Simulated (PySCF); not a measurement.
# AlF₃: electronic structure in real space, part 2 of 4

Aim: take AlF₃ and measure its response to a uniform field, see where an electron leaves and enters, pull one bond apart with RHF, UHF and CASSCF and analyse its density (charges, bond critical points, surface potential).

PySCF 2.14.0; Gaussian basis, gas phase.

### 4 Removing and adding an electron (wB97X/def2-svpd)

Input file input.py:

```python
import numpy as np
from pyscf import gto, scf, dft
from pyscf.scf import atom_ks, atom_hf
from scipy.linalg import block_diag

def solve(mol, dm0=None, hcore=None):
    mf = (dft.UKS if mol.spin else dft.RKS)(mol, xc='wb97x')
    mf.grids.level = 3
    mf = mf.density_fit(auxbasis='def2-universal-jkfit')
    mf.conv_tol, mf.max_cycle = 1e-8, 80
    if hcore is not None:
        mf.get_hcore = lambda *args: hcore
    mf.kernel(dm0)
    if not mf.converged:
        mf = mf.newton().run(mf.mo_coeff, mf.mo_occ, max_cycle=30)
    assert mf.converged, 'SCF not converged'
    return mf

mol = gto.M(atom='''
F     -1.05523    -1.24409     0.00000
Al     0.00002     0.00000     0.00000
F     -0.54981     1.53589     0.00000
F      1.60502    -0.29180     0.00000
''', basis='def2-svpd', charge=0, spin=0, verbose=4)
mf = solve(mol)
out = dict(e0=mf.e_tot, dm0=mf.make_rdm1(), c=mf.mo_coeff, occ=mf.mo_occ, eps=mf.mo_energy)
for name, dq, spin in [('cation', 1, 1), ('anion', -1, 1)]:
    ion = mol.copy().set(charge=mol.charge + dq, spin=spin).build()
    mi = solve(ion)
    if spin and dq > 0 and mol.nao < 130:
        c, _, stable, _ = mi.stability(return_status=True)
        if not stable:
            mi = solve(ion, mi.make_rdm1(c, mi.mo_occ))
    print(name, 'vertical energy change / eV', (mi.e_tot - mf.e_tot) * 27.211386)
    out.update({'e_' + name: mi.e_tot, 'dm_' + name: mi.make_rdm1(), 's2_' + name: mi.spin_square()[0], 'eps_' + name: mi.mo_energy, 'occ_' + name: mi.mo_occ})
# spherically averaged free atoms, for the promolecule
atm = atom_ks.get_atm_nrks(mol, xc='wb97x')
pro = block_diag(*[(atm[a[0]][2] * atm[a[0]][3]) @ atm[a[0]][2].T for a in mol._atom])
np.savez('result.npz', pro=pro, **out)
```

On the command line:

```sh
$ OMP_NUM_THREADS=1 python input.py
```

What it wrote:

```text
[ENV] PYSCF_TMPDIR <dir>
[ENV] PYSCF_MAX_MEMORY 1650
[INPUT] verbose = 4
[INPUT] num. atoms = 4
[INPUT] num. electrons = 40
[INPUT] charge = 0
[INPUT] spin (= nelec alpha-beta = 2S) = 0
[INPUT] symmetry False subgroup None
[INPUT] Mole.unit = angstrom
[INPUT] Symbol           X                Y                Z      unit          X                Y                Z       unit  Magmom
[INPUT]  1 F     -1.055230000000  -1.244090000000   0.000000000000 AA   -1.994095698425  -2.350989374310   0.000000000000 Bohr   0.0
[INPUT]  2 Al     0.000020000000   0.000000000000   0.000000000000 AA    0.000037794522   0.000000000000   0.000000000000 Bohr   0.0
[INPUT]  3 F     -0.549810000000   1.535890000000   0.000000000000 AA   -1.038990320547   2.902411457458   0.000000000000 Bohr   0.0
[INPUT]  4 F      1.605020000000  -0.291800000000   0.000000000000 AA    3.033048224449  -0.551422083148   0.000000000000 Bohr   0.0

nuclear repulsion = 159.368126405414
number of shells = 37
number of NR pGTOs = 141
number of NR cGTOs = 93
basis = def2-svpd
ecp = {}

******** <class 'pyscf.df.df_jk.DFRKS'> ********
method = DFRKS
initial guess = minao
damping factor = 0
level_shift factor = 0
DIIS = <class 'pyscf.scf.diis.CDIIS'>
diis_start_cycle = 1
diis_space = 8
diis_damp = 0
SCF conv_tol = 1e-08
SCF conv_tol_grad = None
SCF max_cycles = 80
direct_scf = False
XC library pyscf.dft.libxc version 7.0.0
    S. Lehtola, C. Steigemann, M. J.T. Oliveira, and M. A.L. Marques.,  SoftwareX 7, 1–5 (2018)
XC functionals = wb97x
    J.-D. Chai and M. Head-Gordon.,  J. Chem. Phys. 128, 084106 (2008)
radial grids:
    Treutler-Ahlrichs [JCP 102, 346 (1995); DOI:10.1063/1.469408] (M4) radial grids

becke partition: Becke, JCP 88, 2547 (1988); DOI:10.1063/1.454033
pruning grids: <function nwchem_prune at 0x7997cf99b600>
grids dens level: 3
symmetrized grids: False
atomic radii adjust function: <function treutler_atomic_radii_adjust at 0x7997cf99bba0>
small_rho_cutoff = 0
Set gradient conv threshold to 0.0001
Initial guess from minao.
tot grids = 61968
******** <class 'pyscf.df.df.DF'> ********
auxbasis = def2-universal-jkfit
******** <class 'pyscf.df.df.DF'> ********
auxbasis = auxmol.basis = def2-universal-jkfit
init E= -541.697018310692
[... the frontier-level lines of each cycle are left out ...]
cycle= 1 E= -541.693624442186  delta_E= 0.00339  |g|= 0.858  |ddm|= 2.11
cycle= 2 E= -541.682817576431  delta_E= 0.0108  |g|= 0.977  |ddm|=  1.1
cycle= 3 E= -541.825351644779  delta_E= -0.143  |g|= 0.0348  |ddm|= 0.51
cycle= 4 E= -541.825682927753  delta_E= -0.000331  |g|= 0.00735  |ddm|= 0.0409
cycle= 5 E= -541.825719005963  delta_E= -3.61e-05  |g|= 0.00125  |ddm|= 0.0162
cycle= 6 E= -541.8257204678  delta_E= -1.46e-06  |g|= 0.000206  |ddm|= 0.00404
cycle= 7 E= -541.825720502652  delta_E= -3.49e-08  |g|= 3.74e-05  |ddm|= 0.000568
cycle= 8 E= -541.825720502964  delta_E= -3.12e-10  |g|= 2.85e-05  |ddm|= 5.98e-05
Extra cycle  E= -541.825720502939  delta_E= 2.48e-11  |g|= 3.23e-05  |ddm|= 3.26e-05
converged SCF energy = -541.825720502939

******** <class 'pyscf.df.df_jk.DFUKS'> ********
method = DFUKS
initial guess = minao
damping factor = 0
level_shift factor = 0
DIIS = <class 'pyscf.scf.diis.CDIIS'>
diis_start_cycle = 1
diis_space = 8
diis_damp = 0
SCF conv_tol = 1e-08
SCF conv_tol_grad = None
SCF max_cycles = 80
direct_scf = False
number electrons alpha = 20  beta = 19
XC library pyscf.dft.libxc version 7.0.0
    S. Lehtola, C. Steigemann, M. J.T. Oliveira, and M. A.L. Marques.,  SoftwareX 7, 1–5 (2018)
XC functionals = wb97x
    J.-D. Chai and M. Head-Gordon.,  J. Chem. Phys. 128, 084106 (2008)
radial grids:
    Treutler-Ahlrichs [JCP 102, 346 (1995); DOI:10.1063/1.469408] (M4) radial grids

becke partition: Becke, JCP 88, 2547 (1988); DOI:10.1063/1.454033
pruning grids: <function nwchem_prune at 0x7997cf99b600>
grids dens level: 3
symmetrized grids: False
atomic radii adjust function: <function treutler_atomic_radii_adjust at 0x7997cf99bba0>
small_rho_cutoff = 0
Set gradient conv threshold to 0.0001
tot grids = 61968
******** <class 'pyscf.df.df.DF'> ********
auxbasis = def2-universal-jkfit
******** <class 'pyscf.df.df.DF'> ********
auxbasis = auxmol.basis = def2-universal-jkfit
init E= -541.697018310692


cycle= 1 E= -541.207599642383  delta_E= 0.489  |g|= 0.355  |ddm|= 1.58
cycle= 2 E= -541.250906204214  delta_E= -0.0433  |g|= 0.259  |ddm|= 0.462
cycle= 3 E= -541.271214338216  delta_E= -0.0203  |g|= 0.0543  |ddm|= 0.179
cycle= 4 E= -541.272246348508  delta_E= -0.00103  |g|= 0.00766  |ddm|= 0.0476
cycle= 5 E= -541.272317600728  delta_E= -7.13e-05  |g|= 0.00181  |ddm|= 0.0159
cycle= 6 E= -541.272321891434  delta_E= -4.29e-06  |g|= 0.0011  |ddm|= 0.0035
cycle= 7 E= -541.272322249706  delta_E= -3.58e-07  |g|= 0.000599  |ddm|= 0.000944
cycle= 8 E= -541.2723223991  delta_E= -1.49e-07  |g|= 4.66e-05  |ddm|= 0.000485
cycle= 9 E= -541.272322401873  delta_E= -2.77e-09  |g|= 9.83e-06  |ddm|= 9.87e-05
Extra cycle  E= -541.272322402001  delta_E= -1.28e-10  |g|= 4.2e-06  |ddm|= 1.61e-05
converged SCF energy = -541.272322402001  <S^2> = 0.75940135  2S+1 = 2.0093794
uhf_internal: lowest eigs of H = [0.03656723 0.03659202 0.07692148]
<class 'pyscf.df.df_jk.DFUKS'> wavefunction is stable in the internal stability analysis
cation vertical energy change / eV 15.058729336297377

******** <class 'pyscf.df.df_jk.DFUKS'> ********
method = DFUKS
initial guess = minao
damping factor = 0
level_shift factor = 0
DIIS = <class 'pyscf.scf.diis.CDIIS'>
diis_start_cycle = 1
diis_space = 8
diis_damp = 0
SCF conv_tol = 1e-08
SCF conv_tol_grad = None
SCF max_cycles = 80
direct_scf = False
number electrons alpha = 21  beta = 20
XC library pyscf.dft.libxc version 7.0.0
    S. Lehtola, C. Steigemann, M. J.T. Oliveira, and M. A.L. Marques.,  SoftwareX 7, 1–5 (2018)
XC functionals = wb97x
    J.-D. Chai and M. Head-Gordon.,  J. Chem. Phys. 128, 084106 (2008)
radial grids:
    Treutler-Ahlrichs [JCP 102, 346 (1995); DOI:10.1063/1.469408] (M4) radial grids

becke partition: Becke, JCP 88, 2547 (1988); DOI:10.1063/1.454033
pruning grids: <function nwchem_prune at 0x7997cf99b600>
grids dens level: 3
symmetrized grids: False
atomic radii adjust function: <function treutler_atomic_radii_adjust at 0x7997cf99bba0>
small_rho_cutoff = 0
Set gradient conv threshold to 0.0001
tot grids = 61968
******** <class 'pyscf.df.df.DF'> ********
auxbasis = def2-universal-jkfit
******** <class 'pyscf.df.df.DF'> ********
auxbasis = auxmol.basis = def2-universal-jkfit
init E= -541.697018310692


cycle= 1 E= -541.644179946608  delta_E= 0.0528  |g|= 0.67  |ddm|= 1.65
cycle= 2 E= -541.606334512695  delta_E= 0.0378  |g|= 0.839  |ddm|= 1.75
cycle= 3 E= -541.815442349907  delta_E= -0.209  |g|= 0.0297  |ddm|= 0.479
cycle= 4 E= -541.817618831877  delta_E= -0.00218  |g|= 0.0108  |ddm|= 1.16
cycle= 5 E= -541.818119100046  delta_E= -0.0005  |g|= 0.00494  |ddm|= 0.976
cycle= 6 E= -541.818280376583  delta_E= -0.000161  |g|= 0.00217  |ddm|= 0.913
cycle= 7 E= -541.818306207448  delta_E= -2.58e-05  |g|= 0.000569  |ddm|= 0.493
cycle= 8 E= -541.818308216702  delta_E= -2.01e-06  |g|= 9.42e-05  |ddm|= 0.175
cycle= 9 E= -541.818308253408  delta_E= -3.67e-08  |g|= 5.81e-05  |ddm|= 0.00847
cycle= 10 E= -541.818308257485  delta_E= -4.08e-09  |g|= 2.28e-05  |ddm|= 0.00175
Extra cycle  E= -541.818308258663  delta_E= -1.18e-09  |g|= 2e-05  |ddm|= 0.000446
converged SCF energy = -541.818308258663  <S^2> = 0.75047459  2S+1 = 2.0004745
anion vertical energy change / eV 0.20169744011116914
Spherically averaged atomic KS for {'F', 'Al'}

******** <class 'pyscf.scf.atom_ks.AtomSphAverageRKS'> ********
method = AtomSphAverageRKS
initial guess = vsap
damping factor = 0
level_shift factor = 0
diis_start_cycle = 1
diis_space = 12
SCF conv_tol = 1e-09
SCF conv_tol_grad = None
SCF max_cycles = 50
direct_scf = True
direct_scf_tol = 1e-13
XC library pyscf.dft.libxc version 7.0.0
    S. Lehtola, C. Steigemann, M. J.T. Oliveira, and M. A.L. Marques.,  SoftwareX 7, 1–5 (2018)
XC functionals = wb97x
    J.-D. Chai and M. Head-Gordon.,  J. Chem. Phys. 128, 084106 (2008)
radial grids:
    Treutler-Ahlrichs [JCP 102, 346 (1995); DOI:10.1063/1.469408] (M4) radial grids

becke partition: Becke, JCP 88, 2547 (1988); DOI:10.1063/1.454033
pruning grids: <function nwchem_prune at 0x7997cf99b600>
grids dens level: 3
symmetrized grids: False
atomic radii adjust function: <function treutler_atomic_radii_adjust at 0x7997cf99bba0>
User specified grid scheme (100, 434)
small_rho_cutoff = 0
Set gradient conv threshold to 3.16228e-05
tot grids = 25232
init E= 59.9240999754863
cycle= 1 E= 59.9209137992056  delta_E= -0.00319  |g|=    0  |ddm|= 0.171
cycle= 2 E= 59.9199051249396  delta_E= -0.00101  |g|=    0  |ddm|= 0.113
cycle= 3 E= 59.9184998223896  delta_E= -0.00141  |g|=    0  |ddm|= 0.0561
cycle= 4 E= 59.9184845769825  delta_E= -1.52e-05  |g|=    0  |ddm|= 0.0139
cycle= 5 E= 59.9184635971455  delta_E= -2.1e-05  |g|=    0  |ddm|= 0.00687
cycle= 6 E= 59.9184633782946  delta_E= -2.19e-07  |g|=    0  |ddm|= 0.00167
cycle= 7 E= 59.9184630756744  delta_E= -3.03e-07  |g|=    0  |ddm|= 0.000824
cycle= 8 E= 59.9184630726102  delta_E= -3.06e-09  |g|=    0  |ddm|= 0.000197
cycle= 9 E= 59.9184630683035  delta_E= -4.31e-09  |g|=    0  |ddm|= 7.57e-05
cycle= 10 E= 59.918463068335  delta_E= 3.15e-11  |g|=    0  |ddm|= 2.04e-05
Extra cycle  E= 59.9184630683018  delta_E= -3.32e-11  |g|=    0  |ddm|= 2.05e-05
Atomic HF for atom  F  converged. SCF energy = 59.9184630683018

******** <class 'pyscf.scf.atom_ks.AtomSphAverageRKS'> ********
method = AtomSphAverageRKS
initial guess = vsap
damping factor = 0
level_shift factor = 0
diis_start_cycle = 1
diis_space = 12
SCF conv_tol = 1e-09
SCF conv_tol_grad = None
SCF max_cycles = 50
direct_scf = True
direct_scf_tol = 1e-13
XC library pyscf.dft.libxc version 7.0.0
    S. Lehtola, C. Steigemann, M. J.T. Oliveira, and M. A.L. Marques.,  SoftwareX 7, 1–5 (2018)
XC functionals = wb97x
    J.-D. Chai and M. Head-Gordon.,  J. Chem. Phys. 128, 084106 (2008)
radial grids:
    Treutler-Ahlrichs [JCP 102, 346 (1995); DOI:10.1063/1.469408] (M4) radial grids

becke partition: Becke, JCP 88, 2547 (1988); DOI:10.1063/1.454033
pruning grids: <function nwchem_prune at 0x7997cf99b600>
grids dens level: 3
symmetrized grids: False
atomic radii adjust function: <function treutler_atomic_radii_adjust at 0x7997cf99bba0>
User specified grid scheme (100, 434)
small_rho_cutoff = 0
Set gradient conv threshold to 3.16228e-05
tot grids = 24008
init E= -82.8046039975674
cycle= 1 E= -82.8082265691691  delta_E= -0.00362  |g|=    0  |ddm|= 0.154
cycle= 2 E= -82.8082300746464  delta_E= -3.51e-06  |g|=    0  |ddm|= 0.00989
cycle= 3 E= -82.8082302029589  delta_E= -1.28e-07  |g|=    0  |ddm|= 0.00173
cycle= 4 E= -82.8082302125762  delta_E= -9.62e-09  |g|=    0  |ddm|= 0.00051
cycle= 5 E= -82.8082302133501  delta_E= -7.74e-10  |g|=    0  |ddm|= 0.000165
Extra cycle  E= -82.8082302134144  delta_E= -6.43e-11  |g|=    0  |ddm|= 4.77e-05
Atomic HF for atom  Al  converged. SCF energy = -82.8082302134144
```

Run time: 42 s. Hardware: 1 thread of Intel Xeon 6975P-C (Granite Rapids), shared host; peak memory 0.47 GiB.

### 5 Post-processing

```tsv
atom	f⁻	f⁺	charge
F1	+0.26	+0.08	−0.28
Al2	+0.22	+0.76	+0.86
F3	+0.26	+0.08	−0.28
F4	+0.26	+0.08	−0.28
```

[end of part 2 of 4]
